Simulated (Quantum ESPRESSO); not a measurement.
## SrMg under changes of volume

One of the cells (39.731 Å³/atom); the others are scaled copies at fixed shape and fractional positions:

```xyz
2
Lattice="4.0517 0.0000 0.0000 -2.0258 3.5089 0.0000 0.0000 0.0000 5.5894" Properties=species:S:1:pos:R:3 pbc="T T T"
Sr    0.0000    0.0000    0.0000
Mg    2.0258    1.1696    2.7947
```

The cell comes from a database or a generator and needn't be the stable form of this composition.

```yaml
Program: Quantum ESPRESSO 7.5
Functional: PBE
Potentials_or_basis: SSSP 1.3 efficiency PBE
Cutoff: 748 eV
Density_cutoff: 5987 eV
k_mesh: 8 × 8 × 5
Occupations: fermi-dirac, width 0.05 eV
Spin: no spin polarisation
```

| volume (Å³/atom) | energy over the lowest point (meV/atom) | pressure (GPa) |
| --- | --- | --- |
| 37.347 | 9.13 | 1.2 |
| 38.142 | 4.12 | 0.8 |
| 38.937 | ? | ? |
| 39.731 | 0.00 | 0.1 |
| 40.526 | 0.54 | -0.3 |
| 41.321 | 2.62 | -0.6 |
| 42.115 | 6.09 | -0.8 |

Question: What does the run at 38.937 Å³/atom give?

Answer: Energy over the lowest point 1.14 meV/atom; pressure 0.4 GPa.

Worked out: A Birch-Murnaghan fit of order 3 (a polynomial in V^(-2/3)) to the other rows has its minimum at 39.86 Å³/atom with B0 = V·E''(V) = 16.7 GPa and B' = 3.6 at fixed shape and positions, which overstates the stiffness. It gives 1.14 meV/atom at 38.937 Å³/atom, against the run's 1.14, and -dE/dV = 0.4 GPa, against 0.4.

Energies are extrapolated to zero smearing.

Time and hardware: 7 timed runs behind this (PBE single point; inputs of 2 atoms) took 27 to 32 s of wall time each (median 29 s), on one thread of Arm Neoverse V1. Launch command: `OMP_NUM_THREADS=1 pw.x -in pw.in > pw.out`. The hosts were shared, so the times are rough.
